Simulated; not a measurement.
# Rb: which structure is lowest, part 2 of 2

Aim: relax 2 candidate structures of Rb by the same steps and rank them by energy.

DFT PBEsol, scalar-relativistic, plane waves, PAW. Earlier steps stand in the parts before.

## (6) A first look at the start (candidate B)

Contents of input.yaml:

```yaml
crystal:
  lattice:
    - [-2.806, 2.806, 2.806]
    - [2.806, -2.806, 2.806]
    - [2.806, 2.806, -2.806]
  atoms:
    - { symbol: Rb, position: [0.0, 0.0, 0.0] }
basis:
  ecutwfc: 420
kpoints:
  mp_grid: { grid: [4, 4, 4] }
hamiltonian:
  xc: pbesol
scf:
  occupations: { method: gaussian, width: 0.1 }
  lower_state_search: "off"
output:
  forces: true
  stress: true
  eigenvalues: true
```

The log of the run, cut to the lines that bear on the results:

```text
Warning: RAYON_NUM_THREADS=1 ignored (pool sized by the plan → 1); use --threads N
[...]
Pseudopotentials: kind: paw
Pseudopotential: Rb, paw, valence charge 9, recommended cutoff 420 eV (normal), Rb.paw
Functional definition: PBEsol
[...]
Crystal: 1 atoms, lattice volume = 88.374 Å³
Basis set: ecut = 420 eV, 1721 PW (Γ), exchange–correlation on 72×72×72 points (8 copies of the dense FFT grid, shifted against one another)
Bands: 9, of which v1, the nominal top of the filled ones, is band 5 counted from 1 (4 counted from 0)
Symmetry: 48 space group operations
Space group: Im-3m (ITA 229), of the structure as read, at distance tolerance 4.5e-5 Å
k-points: 8 of 64
[...]
SCF iter   1: F=—  HF=-3216.937591 eV  |F-HF|=—  |Δ(HF+E_count)|=         —  Δρ=6.09e-4  dr2=1.29e-4  ethr=1.77e-3  ⟨swp⟩=6.9  Hψ=582  notcnv=0
[...]
SCF iter   6: F=-3216.938039 eV  HF=-3216.938039 eV  |F-HF|=9.09e-13  |Δ(HF+E_count)|=   4.03e-9  Δρ=1.90e-7  dr2=7.73e-12  ethr=7.89e-12  ⟨swp⟩=3.1  Hψ=321  notcnv=0
[...]
SCF converged after 6 iterations
Free energy (F): -3216.938039 eV
[...]
E sigma→0 (E₀):  -3216.927510 eV
Entropy (-TS):   -0.021057 eV (-21.057 meV/atom)
Fermi energy:    1.984558 eV
[...]
--- Forces (eV/Å), atoms counted from 1 ---
  atom   1  Rb     0.00000000    -0.00000000     0.00000000
[...]
--- Stress (GPa, compression-positive) ---
        0.022103       0.000000       0.000000
        0.000000       0.022103       0.000000
       -0.000000       0.000000       0.022103
  P = ⅓ Tr σ = 0.0221 GPa (0.221 kbar)
--- Band table (eV; the first three rows and the last of 8) ---
  k-point 0: bands = ["-26.8403", "-10.8822", "-10.8822", "-10.8822", "-0.0171", "5.7065", "5.7065", "5.7065", "6.6728"]
[...]
```

Wall time 0.38 s (1 thread of an x86-64 CPU, shared host); peak memory 0.32 GiB.

From the probe: pressure 0.0 GPa, largest force 0.00 eV/Å, gap on this mesh none (metal). By this gap the next run takes a mesh of 14×14×14.

## (7) Relaxing cell and atoms (candidate B)

Edit input.yaml of step 6 so:

```diff
@@ -10,3 +10,3 @@
 kpoints:
-  mp_grid: { grid: [4, 4, 4] }
+  mp_grid: { grid: [14, 14, 14] }
 hamiltonian:
@@ -15,3 +15,2 @@
   occupations: { method: gaussian, width: 0.1 }
-  lower_state_search: "off"
 output:
@@ -20 +19,6 @@
   eigenvalues: true
+relax:
+  adjacent_minimum: "off"
+  f_tol: 0.01
+  max_steps: 80
+  cell: { stress_tol: 0.05 }
```

The log of the run:

```text
Warning: RAYON_NUM_THREADS=1 ignored (pool sized by the plan → 1); use --threads N
[... 6 set-up lines as earlier in the session ...]
Crystal: 1 atoms, lattice volume = 88.374 Å³
Basis set: ecut = 420 eV, 1721 PW (Γ), exchange–correlation on 72×72×72 points (8 copies of the dense FFT grid, shifted against one another)
Bands: 9, of which v1, the nominal top of the filled ones, is band 5 counted from 1 (4 counted from 0)
[... 2 set-up lines as earlier in the session ...]
k-points: 104 of 2744
[... 7 set-up lines as earlier in the session ...]
SCF iter   1: F=—  HF=-3216.993404 eV  |F-HF|=—  |Δ(HF+E_count)|=         —  Δρ=6.20e-4  dr2=1.23e-4  ethr=1.77e-3  ⟨swp⟩=7.3  Hψ=7837  notcnv=0
preconditioner: auto → Kerker (q_TF=auto, 1.864 Å⁻¹)  [metal: Δε(μ)=0.011 eV  Ē_g=3.587 eV  σ=0.100 eV  W_gap=0.06  n_scr=12 (ndim 8)  ℏωp=3.9 eV  f_vac=0.000  D(μ)=0.96/eV (n_scr^D=0)]
SCF iter   2: F=—  HF=-3216.994154 eV  |F-HF|=—  |Δ(HF+E_count)|=   7.50e-4  Δρ=2.84e-4  dr2=2.61e-5  ethr=1.37e-6  ⟨swp⟩=3.3  Hψ=2529  notcnv=0
SCF iter   3: F=—  HF=-3216.994169 eV  |F-HF|=—  |Δ(HF+E_count)|=   1.47e-5  Δρ=4.10e-5  dr2=9.09e-7  ethr=2.91e-7  ⟨swp⟩=2.0  Hψ=1376  notcnv=0
SCF iter   4: F=—  HF=-3216.994169 eV  |F-HF|=—  |Δ(HF+E_count)|=   4.84e-7  Δρ=1.47e-5  dr2=2.23e-7  ethr=1.01e-8  ⟨swp⟩=1.8  Hψ=1178  notcnv=0
iter 5 did not close the SCF: its close was put off for the readings that it lacked (scf_convergence_deferred on its scf_iter line)
SCF iter   5: F=-3216.994169 eV  HF=-3216.994169 eV  |F-HF|=1.38e-9  |Δ(HF+E_count)|=   5.67e-8  Δρ=2.97e-6  dr2=1.86e-8  ethr=2.48e-9  ⟨swp⟩=2.5  Hψ=1274  notcnv=0
SCF iter   6: F=-3216.994169 eV  HF=-3216.994169 eV  |F-HF|=1.13e-10  |Δ(HF+E_count)|=   1.58e-9  Δρ=1.11e-6  dr2=2.14e-9  ethr=2.07e-10  ⟨swp⟩=3.8  Hψ=4208  notcnv=0
SCF 1 converged in 6 iterations: F = -3216.994169 eV  dr2 = 2.14e-9
relax step   1: F+E_penalty+E_count = -3216.99416946 eV  Δ(F+E_penalty+E_count) = +0.000e0 eV  max|allowed force component| = 0.000e0 eV/Å  Δτ_max = 0.0000 Å  P = -0.065 GPa  Ω = 88.374 Å³  (6 SCF iters, dr2 threshold 1.00e-7 eV, accepted)
Crystal: 1 atoms, lattice volume = 88.189 Å³
[... 2 set-up lines as earlier in the session ...]
iter 1 solved again at ethr=2.44e-9 eV; its pass at ethr=3.10e-3 eV (dr2=2.19e-7 eV) is discarded
SCF iter   1: F=—  HF=-3216.994242 eV  |F-HF|=—  |Δ(HF+E_count)|=         —  Δρ=6.80e-6  dr2=1.10e-7  ethr=2.44e-9  ⟨swp⟩=3.0  Hψ=9039  notcnv=0
preconditioner: auto → Kerker (q_TF=auto, 1.865 Å⁻¹)  [metal: Δε(μ)=0.011 eV  Ē_g=3.591 eV  σ=0.100 eV  W_gap=0.06  n_scr=12 (ndim 8)  ℏωp=4.0 eV  f_vac=0.000  D(μ)=0.96/eV (n_scr^D=0)]
SCF iter   2: F=—  HF=-3216.994242 eV  |F-HF|=—  |Δ(HF+E_count)|=   2.26e-8  Δρ=4.46e-6  dr2=5.29e-8  ethr=1.22e-9  ⟨swp⟩=1.0  Hψ=936  notcnv=0
SCF iter   3: F=-3216.994242 eV  HF=-3216.994242 eV  |F-HF|=2.11e-10  |Δ(HF+E_count)|=   2.83e-8  Δρ=1.47e-6  dr2=3.35e-9  ethr=1.19e-10  ⟨swp⟩=3.2  Hψ=3687  notcnv=0
SCF 2 converged in 3 iterations: F = -3216.994242 eV  dr2 = 3.35e-9
relax step   2: F+E_penalty+E_count = -3216.99424171 eV  Δ(F+E_penalty+E_count) = -7.225e-5 eV  max|allowed force component| = 0.000e0 eV/Å  Δτ_max = 0.0000 Å  P = -0.060 GPa  Ω = 88.189 Å³  energy of the carried Pulay correction = +2.676e-7 eV  (3 SCF iters, dr2 threshold 1.07e-8 eV, accepted)
Crystal: 1 atoms, lattice volume = 86.299 Å³
iter 1 solved again at ethr=9.75e-8 eV; its pass at ethr=3.10e-3 eV (dr2=8.78e-6 eV) is discarded
SCF iter   1: F=—  HF=-3216.994598 eV  |F-HF|=—  |Δ(HF+E_count)|=         —  Δρ=6.70e-5  dr2=9.70e-6  ethr=9.75e-8  ⟨swp⟩=3.0  Hψ=9106  notcnv=0
preconditioner: auto → Kerker (q_TF=auto, 1.872 Å⁻¹)  [metal: Δε(μ)=0.009 eV  Ē_g=3.624 eV  σ=0.100 eV  W_gap=0.05  n_scr=12 (ndim 8)  ℏωp=4.0 eV  f_vac=0.000  D(μ)=0.96/eV (n_scr^D=0)]
SCF iter   2: F=—  HF=-3216.994594 eV  |F-HF|=—  |Δ(HF+E_count)|=   4.47e-6  Δρ=4.34e-5  dr2=4.52e-6  ethr=9.75e-8  ⟨swp⟩=1.0  Hψ=936  notcnv=0
SCF iter   3: F=—  HF=-3216.994591 eV  |F-HF|=—  |Δ(HF+E_count)|=   2.68e-6  Δρ=1.30e-5  dr2=2.96e-7  ethr=5.02e-8  ⟨swp⟩=2.4  Hψ=1352  notcnv=0
SCF iter   4: F=—  HF=-3216.994591 eV  |F-HF|=—  |Δ(HF+E_count)|=   1.25e-8  Δρ=3.13e-6  dr2=9.81e-9  ethr=3.29e-9  ⟨swp⟩=2.0  Hψ=1278  notcnv=0
SCF iter   5: F=-3216.994591 eV  HF=-3216.994591 eV  |F-HF|=3.90e-10  |Δ(HF+E_count)|=   1.08e-8  Δρ=5.70e-7  dr2=3.15e-10  ethr=9.89e-11  ⟨swp⟩=5.2  Hψ=4122  notcnv=0
SCF 3 converged in 5 iterations: F = -3216.994591 eV  dr2 = 3.15e-10
relax step   3: F+E_penalty+E_count = -3216.99459091 eV  Δ(F+E_penalty+E_count) = -3.492e-4 eV  max|allowed force component| = 0.000e0 eV/Å  Δτ_max = 0.0000 Å  P = +0.002 GPa  Ω = 86.299 Å³  energy of the carried Pulay correction = +3.042e-6 eV  (5 SCF iters, dr2 threshold 8.90e-9 eV, accepted)
[... 1 set-up line as earlier in the session ...]
iter 1 solved again at ethr=9.03e-8 eV; its pass at ethr=3.10e-3 eV (dr2=8.13e-6 eV) is discarded
SCF iter   1: F=—  HF=-3216.994591 eV  |F-HF|=—  |Δ(HF+E_count)|=         —  Δρ=3.50e-6  dr2=1.53e-9  ethr=9.03e-8  ⟨swp⟩=4.0  Hψ=11248  notcnv=0
eigensolver tolerance schedule: the retry pair's looser diagonalisation over-reported the residual by 5327.26 of it (diagonalisation noise at 0.18 of the residual, at the tolerance the schedule requests for it); recorded, not acted on — ethr = c·dr2/N_el stays at c = 1.0e-1
preconditioner: auto → Kerker (q_TF=auto, 1.872 Å⁻¹)  [metal: Δε(μ)=0.009 eV  Ē_g=3.623 eV  σ=0.100 eV  W_gap=0.05  n_scr=12 (ndim 8)  ℏωp=4.0 eV  f_vac=0.000  D(μ)=0.96/eV (n_scr^D=0)]
SCF iter   2: F=—  HF=-3216.994588 eV  |F-HF|=—  |Δ(HF+E_count)|=   2.61e-6  Δρ=1.73e-6  dr2=4.43e-10  ethr=1.70e-11  ⟨swp⟩=2.7  Hψ=1639  notcnv=0
SCF iter   3: F=—  HF=-3216.994588 eV  |F-HF|=—  |Δ(HF+E_count)|=  9.89e-10  Δρ=2.09e-7  dr2=4.18e-11  ethr=4.92e-12  ⟨swp⟩=2.3  Hψ=1406  notcnv=0
SCF iter   4: F=—  HF=-3216.994588 eV  |F-HF|=—  |Δ(HF+E_count)|=  1.46e-11  Δρ=9.51e-8  dr2=1.46e-11  ethr=1.00e-12  ⟨swp⟩=7.1  Hψ=4881  notcnv=0
SCF iter   5: F=-3216.994588 eV  HF=-3216.994588 eV  |F-HF|=2.27e-12  |Δ(HF+E_count)|=  8.64e-12  Δρ=7.25e-8  dr2=2.31e-12  ethr=1.00e-12  ⟨swp⟩=5.4  Hψ=3291  notcnv=0
SCF 4 converged in 5 iterations: F = -3216.994588 eV  dr2 = 2.31e-12
relax step   4: F+E_penalty+E_count = -3216.99458821 eV  Δ(F+E_penalty+E_count) = +2.693e-6 eV  max|allowed force component| = 0.000e0 eV/Å  Δτ_max = 0.0000 Å  P = +0.002 GPa  Ω = 86.299 Å³  stress off target by 1.94e-3 GPa  SCF on the basis re-selected at this cell (its energy is not comparable with the rows above)  (5 SCF iters)
basis re-selected at this cell: Δ(F+E_penalty+E_count) = +2.693e-6 eV, ΔP = -0.000 GPa vs the last step (what re-selecting the basis moved, of the pressure what is left beyond the Pulay correction that the steps carried, after the strain that the cell walked since its last selection, with what the two solves' SCF thresholds leave and, on support functions, any second-order correction that the steps lacked; it is no measure of the basis error at this ecutwfc). This SCF's stress stands 1.94e-3 GPa from its target on what of the cell is left free (relax.cell.stress_tol is 5.00e-2 GPa) and its largest allowed force component is 0.00e0 eV/Å (relax.f_tol is 1.00e-2 eV/Å): within both
SCF converged after 5 iterations
Free energy (F): -3216.994588 eV
Harris-Foulkes:  -3216.994588 eV  (|F-HF|=2.27e-12)
Internal energy: -3216.989804 eV  (E = F + TS)
E sigma→0 (E₀):  -3216.992196 eV
Entropy (-TS):   -0.004785 eV (-4.785 meV/atom)
Fermi energy:    2.092716 eV
--- Per-component energies (eV) ---
  E_band       = -116.990831
  E_kinetic    = 190.888023
  E_local      = -699.237868  (includes V_loc(G=0)·N_el)
  E_nonlocal   = 175.168358
  E_hartree    = 194.315874
  E_xc         = -127.779725
  E_vxc        = -134.305749  (∫ρ·V_xc dr)
  E_paw        = -2569.280500  (= ΣΔE_a)
  E_vpaw       = -38.135323  (= ΣTr[D̂ρ^β])
  E_aug_tail   = -0.000001  (compensation charges beyond the density's cutoff)
  E_ewald      = -381.187634
  E_core_change = 0.123671  (= ΣΔE_core)
  E_smearing   = -0.004785  (= −TS)
  E_closure    = -0.000000  (closes the sum)
  Σ components = -3216.994588   (vs F -3216.994588, Δ=0.00e0)
--- Forces (eV/Å), atoms counted from 1 ---
  atom   1  Rb     0.00000000    -0.00000000     0.00000000
  max |Σ_I F_I| component: 3.37e-31 eV/Å
--- Stress (GPa, compression-positive) ---
        0.001943      -0.000000       0.000000
       -0.000000       0.001943       0.000000
        0.000000      -0.000000       0.001943
  P = ⅓ Tr σ = 0.0019 GPa (0.019 kbar)
--- Band table (eV; the first three rows and the last of 104) ---
  k-point 0: bands = ["-26.7275", "-10.7664", "-10.7664", "-10.7664", "0.0520", "5.8286", "5.8286", "5.8286", "6.8125"]
  k-point 1: bands = ["-26.7272", "-10.7723", "-10.7683", "-10.7664", "0.1155", "5.7375", "5.7380", "5.8877", "6.6583"]
  k-point 2: bands = ["-26.7265", "-10.7888", "-10.7737", "-10.7664", "0.3028", "5.3910", "5.5180", "6.0637", "6.5334"]
  k-point 103: bands = ["-26.7177", "-10.8490", "-10.8490", "-10.8490", "3.3278", "3.3278", "5.4755", "5.4755", "5.4755"]
--- Relaxed structure (3 steps of the walk, 3 accepted, 1 SCFs on fresh bases) ---
  F+E_penalty+E_count = -3216.99458821 eV   max|allowed force component| = 0.000e0 eV/Å   (the final SCF, on the basis selected at the relaxed cell)
  cell:  # Å, volume = 86.2986 Å³
    - [-2.7838635146127575, 2.7838635146127575, 2.7838635146127575]
    - [2.7838635146127575, -2.7838635146127575, 2.7838635146127575]
    - [2.7838635146127575, 2.7838635146127575, -2.7838635146127575]
  atoms:
    - { symbol: Rb, position: [0.0, 0.0, 0.0] }
```

Wall time 6.9 s (1 thread of an x86-64 CPU, shared host); peak memory 0.45 GiB.

Step by step:

| step | energy from step 1 (eV/cell) | largest force component (eV/Å) | pressure (GPa) | volume (Å³) |
| --- | --- | --- | --- | --- |
| 1 | 0.0000 | 0.0000 | -0.07 | 88.37 |
| 2 | -0.0001 | 0.0000 | -0.06 | 88.19 |
| 3 | -0.0004 | 0.0000 | 0.00 | 86.30 |
| 4 | -0.0004 | 0.0000 | 0.00 | 86.30 |

Step 1 is the start. Step 4 repeats the geometry before it on a plane-wave basis chosen anew for that cell, so its energy need not be comparable with the rows above.

Lengths and angles in the start's conventional setting:

|  | before | after | change |
| --- | --- | --- | --- |
| a (Å) | 5.612 | 5.568 | -0.8 % |
| b (Å) | 5.612 | 5.568 | -0.8 % |
| c (Å) | 5.612 | 5.568 | -0.8 % |
| volume (Å³/atom) | 88.37 | 86.30 | -2.3 % |
| shortest distance (Å) | 4.860 | 4.822 | -0.8 % |
| space group (0.01 Å) | Im-3m | Im-3m | same |

The run keeps the 48 symmetry operations of the start, so it could not have lowered the symmetry.

## (8) What came out

The summary covers parts 1 to 2.

| candidate | start | space group at the end | atoms | volume (Å³/atom) | energy above the lowest (meV/atom) | gap on the mesh (eV) |
| --- | --- | --- | --- | --- | --- | --- |
| A | structure listed in a database for this formula (P6_3/mmc, No. 194) | P6_3/mmc | 4 | 86.63 | 0.0 | 0.00 |
| B | structure reported for this formula (Im-3m, No. 229) | Im-3m | 1 | 86.30 | 1.9 | 0.00 |

In words: A and B end within 1.9 meV/atom of each other, too close to rank at this accuracy. Other structures, not tried here, may lie lower.
